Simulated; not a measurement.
# CH₈SSi₂: trial inputs and their diagnosis

3 inputs were typed for CH₈SSi₂. Each is run as it stands; the log then has to tell whether the result can be used.

Computed with an electronic-structure code, Gaussian basis. Level: the settings change from run to run.

**1. The relaxed structure**

An earlier PBE0-D4 in a triple-zeta def2 set relaxation fixed the geometry.

SMILES `C[SiH2][SiH2]S`, 12 atoms, charge 0, spin multiplicity 1.

Atoms are counted from 1 here; the program's logs count them from 0.

Bond lengths: C1–Si2 1.874 Å, C1–H5 1.092 Å, C1–H6 1.092 Å, C1–H7 1.092 Å, Si2–Si3 2.339 Å, Si2–H8 1.492 Å, Si2–H9 1.491 Å, Si3–S4 2.151 Å, Si3–H10 1.487 Å, Si3–H11 1.489 Å, S4–H12 1.344 Å. Angles: Si2–C1–H5 110.7°, Si2–C1–H6 110.9°, Si2–C1–H7 110.3°, H5–C1–H6 108.3°, H5–C1–H7 108.1°, H6–C1–H7 108.5°, C1–Si2–Si3 110.4°, C1–Si2–H8 110.5°, C1–Si2–H9 111.1°, Si3–Si2–H8 107.1°, Si3–Si2–H9 110.1°, H8–Si2–H9 107.6°, Si2–Si3–S4 109.3°, Si2–Si3–H10 111.9°, Si2–Si3–H11 112.3°, S4–Si3–H10 103.6°, S4–Si3–H11 111.2°, H10–Si3–H11 108.2° and more.

Geometry (Å):

```xyz
12
CH8SSi2
C    -0.88722    1.61375   -0.21457
Si   -0.24760    0.30863    0.96762
Si    1.29273   -1.08158   -0.11139
S     0.35327   -1.99415   -1.81733
H    -0.07959    2.27810   -0.52926
H    -1.66507    2.21897    0.25576
H    -1.30613    1.14313   -1.10653
H    -1.36528   -0.55819    1.44242
H     0.37893    0.93302    2.16800
H     2.41755   -0.30907   -0.70340
H     1.86410   -2.10919    0.80261
H    -0.67871   -2.49873   -1.11983
```

**2. Try 1**

File in.yaml:

```yaml
crystal:
  periodic: [false, false, false]
  atoms:
    - {symbol: C, position_ang: [-0.887216, 1.613750, -0.214571]}
    - {symbol: Si, position_ang: [-0.247604, 0.308632, 0.967625]}
    - {symbol: Si, position_ang: [1.292735, -1.081581, -0.111393]}
    - {symbol: S, position_ang: [0.353271, -1.994150, -1.817334]}
    - {symbol: H, position_ang: [-0.079586, 2.278104, -0.529257]}
    - {symbol: H, position_ang: [-1.665070, 2.218975, 0.255759]}
    - {symbol: H, position_ang: [-1.306133, 1.143130, -1.106526]}
    - {symbol: H, position_ang: [-1.365276, -0.558189, 1.442415]}
    - {symbol: H, position_ang: [0.378926, 0.933020, 2.168003]}
    - {symbol: H, position_ang: [2.417554, -0.309070, -0.703404]}
    - {symbol: H, position_ang: [1.864103, -2.109188, 0.802615]}
    - {symbol: H, position_ang: [-0.678705, -2.498735, -1.119831]}
basis:
  gaussian: {orbitals: cc-pVTZ-rifit}
hamiltonian: {xc: {name: B3LYP}, pseudopotentials: {relativity: none}}
output: {forces: true}
```

Run with:

```sh
$ dft run in.yaml --threads 4 --pin off --events-out ev --progress --plain --max-ram 10444MiB
```

Standard output, cut to the lines that bear on the results:

```text
Functional definition: B3LYP
  name "B3LYP"
  cite "Stephens, Devlin, Chabalowski & Frisch, J. Phys. Chem. 98, 11623 (1994) doi:10.1021/j100096a001"
  cite "Becke, Phys. Rev. A 38, 3098 (1988) doi:10.1103/PhysRevA.38.3098"
  cite "Lee, Yang & Parr, Phys. Rev. B 37, 785 (1988) doi:10.1103/PhysRevB.37.785"
  cite "Vosko, Wilk & Nusair, Can. J. Phys. 58, 1200 (1980) doi:10.1139/p80-159"
[...]
2285 factors; their error is unknown
[...]
mean field -27295.81450028 eV, -1003.1026811178 hartree, gradient 1.2e-5 eV, S^2 0.000000; 0 other end points of the search recorded, 0 dependent functions left out
[...]
reference -27295.81472194 eV, -1003.1026892635 hartree; 29, 29 occupied and 658, 658 virtual orbitals, 2285 factors
Total energy: -27295.81472194 eV, -1003.1026892635 hartree
Atom 0 at    -0.887216     1.613750    -0.214571 Å, force    -0.157731     0.303787    -0.278737 eV/Å
Atom 1 at    -0.247604     0.308632     0.967625 Å, force    -0.188342     0.053650     0.359228 eV/Å
Atom 2 at     1.292735    -1.081581    -0.111393 Å, force     0.336584    -0.226880    -0.162884 eV/Å
Atom 3 at     0.353271    -1.994150    -1.817334 Å, force    -0.062527     0.066041     0.111631 eV/Å
Atom 4 at    -0.079586     2.278104    -0.529257 Å, force    -0.279317    -0.282603     0.149344 eV/Å
Atom 5 at    -1.665070     2.218975     0.255759 Å, force     0.295205    -0.248683    -0.152177 eV/Å
Atom 6 at    -1.306133     1.143130    -1.106526 Å, force     0.189630     0.111810     0.346636 eV/Å
Atom 7 at    -1.365276    -0.558189     1.442415 Å, force     0.243832     0.221436    -0.094040 eV/Å
Atom 8 at     0.378926     0.933020     2.168003 Å, force    -0.177832    -0.116665    -0.250625 eV/Å
Atom 9 at     2.417554    -0.309070    -0.703404 Å, force    -0.211230    -0.167212     0.148582 eV/Å
Atom 10 at     1.864103    -2.109188     0.802615 Å, force    -0.086011     0.232266    -0.161710 eV/Å
Atom 11 at    -0.678705    -2.498735    -1.119831 Å, force     0.097740     0.053054    -0.015248 eV/Å
Dipole moment:    -0.155183     0.125517     0.039865 e Å
```

It took 25 s on 4 threads of Arm Neoverse V1, shared host; peak memory 2.9 GiB.

What is wrong: The run converged, but a converged run isn't a right one. The set cc-pVTZ-rifit is made for fitting, not for orbitals. Its energy is that of an unsuitable basis. To mend it, name an orbital basis such as cc-pVTZ, and keep the fitting set for the fitting key.

**3. Try 2**

File in.yaml:

```yaml
crystal:
  periodic: [false, false, false]
  atoms:
    - {symbol: C, position_ang: [-0.621051, 0.968250, -0.128742]}
    - {symbol: Si, position_ang: [-0.173323, 0.216043, 0.677338]}
    - {symbol: Si, position_ang: [0.904915, -0.757107, -0.066836]}
    - {symbol: S, position_ang: [0.247289, -1.196490, -1.090400]}
    - {symbol: H, position_ang: [-0.055710, 1.594673, -0.370480]}
    - {symbol: H, position_ang: [-1.165549, 1.553283, 0.153456]}
    - {symbol: H, position_ang: [-0.783680, 0.685878, -0.774568]}
    - {symbol: H, position_ang: [-0.819165, -0.390732, 1.009690]}
    - {symbol: H, position_ang: [0.227356, 0.559812, 1.300802]}
    - {symbol: H, position_ang: [1.450532, -0.216349, -0.492383]}
    - {symbol: H, position_ang: [1.304872, -1.265513, 0.561831]}
    - {symbol: H, position_ang: [-0.407223, -1.749115, -0.671899]}
basis:
  gaussian: {orbitals: def2-TZVPP}
magnetization: {spin_polarized: true, initial_magnetization: 2}
hamiltonian: {xc: {name: wB97M-V}}
accuracy: high
output: {forces: true}
```

Launched as before.

Standard output:

```text
Functional definition: wB97M-V
  name "wB97M-V"
  cite "Mardirossian & Head-Gordon, J. Chem. Phys. 144, 214110 (2016) doi:10.1063/1.4952647"
  cite "Becke, J. Chem. Phys. 107, 8554 (1997) doi:10.1063/1.475007"
  cite "Vydrov & Van Voorhis, J. Chem. Phys. 133, 244103 (2010) doi:10.1063/1.3521275"
  # Of w^i u^j: cxij and so on, Table III.
  parameter omega = 0.3/bohr
  parameter cx = 0.15
  parameter cx01 = 1.007
  parameter cx10 = 0.259
  parameter css00 = 0.443
  parameter css04 = -1.437
  parameter css10 = -4.535
  parameter css20 = -3.390
  parameter css43 = 4.278
  parameter cos00 = 1.000
  parameter cos10 = 1.358
  parameter cos20 = 2.924
  parameter cos21 = -8.812
  parameter cos60 = -1.390
  parameter cos61 = 9.142
  parameter b = 6.0
  parameter c = 0.01
  gx(w, u) = 1 - cx + cx01*u + cx10*w
  gss(w, u) = css00 + css04*u^4 + css10*w + css20*w^2 + css43*w^4*u^3
  gos(w, u) = cos00 + cos10*w + (cos20 + cos21*u)*w^2 + (cos60 + cos61*u)*w^6
  exchange = spin_sum(e_x_unif_sr(omega)*gx(b97_w, b97_u_x)) + cx*exact_x_sr(omega) + exact_x_lr(omega)
  correlation = spin_sum(e_c_pw_mod_same_spin*gss(b97_w, b97_u_same))
      + integral(e_c_pw_mod_opposite_spin*gos(b97_w_opposite, b97_u_opposite)) + vv10(b, c)
4408 factors; integrals over basis functions are off by at most 3.8e-9 eV
441 factors; integrals over basis functions are off by at most 2.2e-9 eV
mean field evaluation 1: about -27635.6614 eV, gradient 7.2e1 eV
mean field evaluation 2: about -27634.9211 eV, gradient 7.2e1 eV
mean field evaluation 4: about -27655.1712 eV, gradient 2.9e0 eV
mean field evaluation 8: about -27655.5068 eV, gradient 5.2e-1 eV
mean field evaluation 16: about -27655.5542 eV, gradient 3.3e-1 eV
Error: SIGTERM received: run cancelled behind 31 evaluations of the mean field
```

Run time: 96 s. Hardware: 4 threads of Arm Neoverse V1, shared host.

What is wrong: The run hit its time limit. The geometry is squeezed well below its size. The shortest distance is 0.72 Å (C1–H7), against 1.09 Å in the relaxed molecule. It also asks for charge 0 and multiplicity 3, another species or state than the molecule above. Cure: use the relaxed coordinates, and set charge and spin to those of the species named.

**4. Try 3**

File in.yaml:

```yaml
crystal:
  periodic: [false, false, false]
  atoms:
    - {symbol: C, position_ang: [-0.887216, 1.613750, -0.214571]}
    - {symbol: Si, position_ang: [-0.247604, 0.308632, 0.967625]}
    - {symbol: Si, position_ang: [1.292735, -1.081581, -0.111393]}
    - {symbol: S, position_ang: [0.353271, -1.994150, -1.817334]}
    - {symbol: H, position_ang: [-0.079586, 2.278104, -0.529257]}
    - {symbol: H, position_ang: [-1.665070, 2.218975, 0.255759]}
    - {symbol: H, position_ang: [-1.306133, 1.143130, -1.106526]}
    - {symbol: H, position_ang: [-1.365276, -0.558189, 1.442415]}
    - {symbol: H, position_ang: [0.378926, 0.933020, 2.168003]}
    - {symbol: H, position_ang: [2.417554, -0.309070, -0.703404]}
    - {symbol: H, position_ang: [1.864103, -2.109188, 0.802615]}
    - {symbol: H, position_ang: [-0.678705, -2.498735, -1.119831]}
basis:
  gaussian: {orbitals: x2c-TZVPPall, final_grid: {core_spheres: 1, valence_spheres: 1, degree: 5}}
hamiltonian: {xc: {name: wB97M-V}}
accuracy: high
```

The command is unchanged.

Standard output, cut to the lines that bear on the results:

```text
Functional definition: wB97M-V
  name "wB97M-V"
  cite "Mardirossian & Head-Gordon, J. Chem. Phys. 144, 214110 (2016) doi:10.1063/1.4952647"
  cite "Becke, J. Chem. Phys. 107, 8554 (1997) doi:10.1063/1.475007"
  cite "Vydrov & Van Voorhis, J. Chem. Phys. 133, 244103 (2010) doi:10.1063/1.3521275"
  # Of w^i u^j: cxij and so on, Table III.
[...]
  gx(w, u) = 1 - cx + cx01*u + cx10*w
  gss(w, u) = css00 + css04*u^4 + css10*w + css20*w^2 + css43*w^4*u^3
  gos(w, u) = cos00 + cos10*w + (cos20 + cos21*u)*w^2 + (cos60 + cos61*u)*w^6
[...]
      + integral(e_c_pw_mod_opposite_spin*gos(b97_w_opposite, b97_u_opposite)) + vv10(b, c)
4710 factors; integrals over basis functions are off by at most 1.4e-7 eV
610 factors; integrals over basis functions are off by at most 1.7e-9 eV
[...]
mean field -27799.76155732 eV, -1021.6223938764 hartree, gradient 6.1e-8 eV, S^2 0.000000; 0 other end points of the search recorded, 0 dependent functions left out
reference -27799.76157778 eV, -1021.6223946282 hartree; 29, 29 occupied and 240, 240 virtual orbitals, 4710 factors
Total energy: -27799.76157778 eV, -1021.6223946282 hartree
Relativity: scalar
```

Run time: 73 s. Hardware: 4 threads of Arm Neoverse V1, shared host; peak memory 2.4 GiB.

**Diagnosis.** It ended without an error, which proves nothing about the input. The integration grid is far too coarse. Its energy carries the error of the grid. To mend it, drop final_grid and take the default grid.

**5. Summary**

| try | level | ended | cause | time |
| --- | --- | --- | --- | --- |
| 1 | B3LYP/cc-pVTZ-rifit | converged | the set cc-pVTZ-rifit is made for fitting, not for orbitals | 25 s |
| 2 | wB97M-V/def2-TZVPP | timeout | the geometry is squeezed well below its size | 96 s |
| 3 | wB97M-V/x2c-TZVPPall | converged | the integration grid is far too coarse | 73 s |

**Reading.** 2 converged, 1 timeout. The dangerous case is the input that converges on a wrong geometry, charge, spin, basis or grid: often only a look at the input shows it.
